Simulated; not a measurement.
**C₂H₃Cl₃Ge: trial inputs and their diagnosis**

Aim: try 3 inputs for C₂H₃Cl₃Ge as typed, read how each ends, and find what has to change.

Computed with an electronic-structure code, Gaussian basis. Level: the settings change from run to run.

## Step 1: The molecule

The structure was relaxed beforehand with PBE0-D4 in a triple-zeta def2 set.

SMILES `C=[CH][Ge]([Cl])([Cl])[Cl]`, 9 atoms, charge 0, spin multiplicity 1.

Atoms are counted from 1 here; the program's logs count them from 0.

Bond lengths: C1–C2 1.325 Å, C1–H7 1.086 Å, C1–H8 1.085 Å, C2–Ge3 1.918 Å, C2–H9 1.086 Å, Ge3–Cl4 2.134 Å, Ge3–Cl5 2.134 Å, Ge3–Cl6 2.134 Å. Angles: C2–C1–H7 121.2°, C2–C1–H8 122.1°, H7–C1–H8 116.7°, C1–C2–Ge3 122.1°, C1–C2–H9 121.5°, Ge3–C2–H9 116.4°, C2–Ge3–Cl4 111.5°, C2–Ge3–Cl5 110.8°, C2–Ge3–Cl6 111.5°, Cl4–Ge3–Cl5 108.0°, Cl4–Ge3–Cl6 106.8°, Cl5–Ge3–Cl6 108.0°.

## Step 2: Input 1

File in.yaml:

```yaml
crystal:
  periodic: [false, false, false]
  atoms:
    - {symbol: C, position_ang: [1.272648, -1.050415, -0.043073]}
    - {symbol: C, position_ang: [0.225319, -0.552924, 0.598241]}
    - {symbol: Ge, position_ang: [-0.866826, 0.831507, -0.155920]}
    - {symbol: Cl, position_ang: [-2.894820, 0.200242, -0.364923]}
    - {symbol: Cl, position_ang: [-0.148891, 1.398149, -2.084338]}
    - {symbol: Cl, position_ang: [-0.886178, 2.571556, 1.079691]}
    - {symbol: H, position_ang: [1.881437, -1.834253, 0.397397]}
    - {symbol: H, position_ang: [1.565463, -0.699808, -1.027496]}
    - {symbol: H, position_ang: [-0.059653, -0.910553, 1.583321]}
basis:
  gaussian: {orbitals: def2-TZVPP}
magnetization: {spin_polarized: true, initial_magnetization: 4}
hamiltonian: {xc: {name: r2SCAN0}, dispersion: d3bj}
```

Launch:

```console
$ dft run in.yaml --threads 4 --pin off --events-out ev --progress --plain --max-ram 11315MiB
```

Log:

```text
Warning: the engine holds no damping parameters fitted to this dispersion correction and functional, so the run takes those fitted to r2scan0 beside the three-body term, which d3bj leaves out (hamiltonian.dispersion, under Limitations)
Functional definition: r2SCAN0
  name "r2SCAN0"
  cite "Bursch, Neugebauer, Ehlert & Grimme, J. Chem. Phys. 156, 134105 (2022) doi:10.1063/5.0086040"
  cite "Furness, Kaplan, Ning, Perdew & Sun, J. Phys. Chem. Lett. 11, 8208 (2020) doi:10.1021/acs.jpclett.0c02405"
  cite "Furness, Kaplan, Ning, Perdew & Sun, J. Phys. Chem. Lett. 11, 9248 (2020) doi:10.1021/acs.jpclett.0c03077"
  parent r2scan
  parameter a = 0.25
  parameter k0 = 0.174
  parameter k1 = 0.065
  parameter a1 = 4.9479
  exchange = (1 - a)*r2scan_x(k0 = k0, k1 = k1, a1 = a1) + a*exact_x
  correlation = r2scan_c
1913 factors; their error is unknown
mean field evaluation 1: about -96178.7280 eV, gradient 5.3e1 eV
mean field evaluation 2: about -96037.1570 eV, gradient 1.4e2 eV
mean field evaluation 4: about -96196.9810 eV, gradient 1.6e1 eV
mean field evaluation 8: about -96198.5732 eV, gradient 8.0e-1 eV
mean field evaluation 16: about -96198.5824 eV, gradient 8.2e-2 eV
mean field evaluation 32: about -96198.9434 eV, gradient 1.4e-2 eV
Error: SIGTERM received: run cancelled behind 49 evaluations of the mean field
```

It took 92 s on 4 threads of Arm Neoverse V1, shared host.

What is wrong: The run hit its time limit. The spin is set far too high for this molecule. It asks for 4 unpaired electrons; the ground state has 0. Cure: set initial_magnetization back to that of the ground state.

## Step 3: Input 2

File in.yaml:

```yaml
crystal:
  periodic: [false, false, false]
  atoms:
    - {symbol: C, position_ang: [1.272648, -1.050415, -0.043073]}
    - {symbol: C, position_ang: [0.225319, -0.552924, 0.598241]}
    - {symbol: Ge, position_ang: [-0.866826, 0.831507, -0.155920]}
    - {symbol: Cl, position_ang: [-2.894820, 0.200242, -0.364923]}
    - {symbol: Cl, position_ang: [-0.148891, 1.398149, -2.084338]}
    - {symbol: Cl, position_ang: [-0.886178, 2.571556, 1.079691]}
    - {symbol: H, position_ang: [1.881437, -1.834253, 0.397397]}
    - {symbol: H, position_ang: [1.565463, -0.699808, -1.027496]}
    - {symbol: H, position_ang: [-0.059653, -0.910553, 1.583321]}
basis:
  gaussian: {orbitals: "6-311G**"}
hamiltonian: {xc: {name: B3LYP5}}
scf: {lower_state_search: off}
output: {forces: true}
```

Launched as before.

Log:

```text
Error: <dir> can't be read: No such file or directory (os error 2)
```

Wall time 0.05 s (4 threads of Arm Neoverse V1, shared host).

What is wrong: The program refused the input before any cycle. It says: «<dir> can't be read: No such file or directory (os error 2)» The basis set isn't in the library under that name. Fix: choose a basis that the program's library holds for every element.

## Step 4: Input 3

File in.yaml:

```yaml
crystal:
  periodic: [false, false, false]
  atoms:
    - {symbol: C, position_ang: [1.272648, -1.050415, -0.043073]}
    - {symbol: C, position_ang: [0.225319, -0.552924, 0.598241]}
    - {symbol: Ge, position_ang: [-0.866826, 0.831507, -0.155920]}
    - {symbol: Cl, position_ang: [-2.894820, 0.200242, -0.364923]}
    - {symbol: Cl, position_ang: [-0.148891, 1.398149, -2.084338]}
    - {symbol: Cl, position_ang: [-0.886178, 2.571556, 1.079691]}
    - {symbol: H, position_ang: [1.881437, -1.834253, 0.397397]}
    - {symbol: H, position_ang: [1.565463, -0.699808, -1.027496]}
    - {symbol: H, position_ang: [-0.059653, -0.910553, 1.583321]}
basis:
  gaussian: {orbitals: def2-mTZVPP}
hamiltonian: {xc: {name: HF}}
correlation: {active_space: {window: {electrons: 6, orbitals: 2}}}
```

Launched as before.

Log:

```text
Functional definition: HF
  name "HF"
  cite "Fock, Z. Phys. 61, 126 (1930) doi:10.1007/BF01340294"
  parent pbe
  exchange = exact_x
  correlation = 0
1559 factors; integrals over basis functions are off by at most 7.8e-4 eV
mean field evaluation 1: about -96094.9830 eV, gradient 3.1e1 eV
mean field evaluation 2: about -96094.9883 eV, gradient 3.1e1 eV
mean field evaluation 4: about -96097.6004 eV, gradient 4.1e0 eV
mean field evaluation 8: about -96097.6398 eV, gradient 3.0e-4 eV
mean field -96097.63983910 eV, -3531.5231267672 hartree, gradient 2.7e-6 eV, S^2 0.000000; 0 other end points of the search recorded, 0 dependent functions left out
reference -96097.63983910 eV, -3531.5231267672 hartree; 49, 49 occupied and 121, 121 virtual orbitals, 1559 factors
Error: 6 electrons in 2 orbitals form no window around the highest filled level of the reference
```

Wall time 3.2 s (4 threads of Arm Neoverse V1, shared host); peak memory 0.47 GiB.

Diagnosis: The run stopped with an error. The active space doesn't fit the electrons. To mend it, choose a window whose electrons and orbitals fit the reference.

## Step 5: Summary

```
input               level                ended                                               cause    time
    1  r2SCAN0/def2-TZVPP              timeout      the spin is set far too high for this molecule    92 s
    2     B3LYP5/6-311G**              refused  the basis set isn't in the library under that name  0.05 s
    3      HF/def2-mTZVPP  stopped by an error          the active space doesn't fit the electrons   3.2 s
```

1 timeout, 1 refused, 1 stopped by an error. A refusal costs next to no computing time.
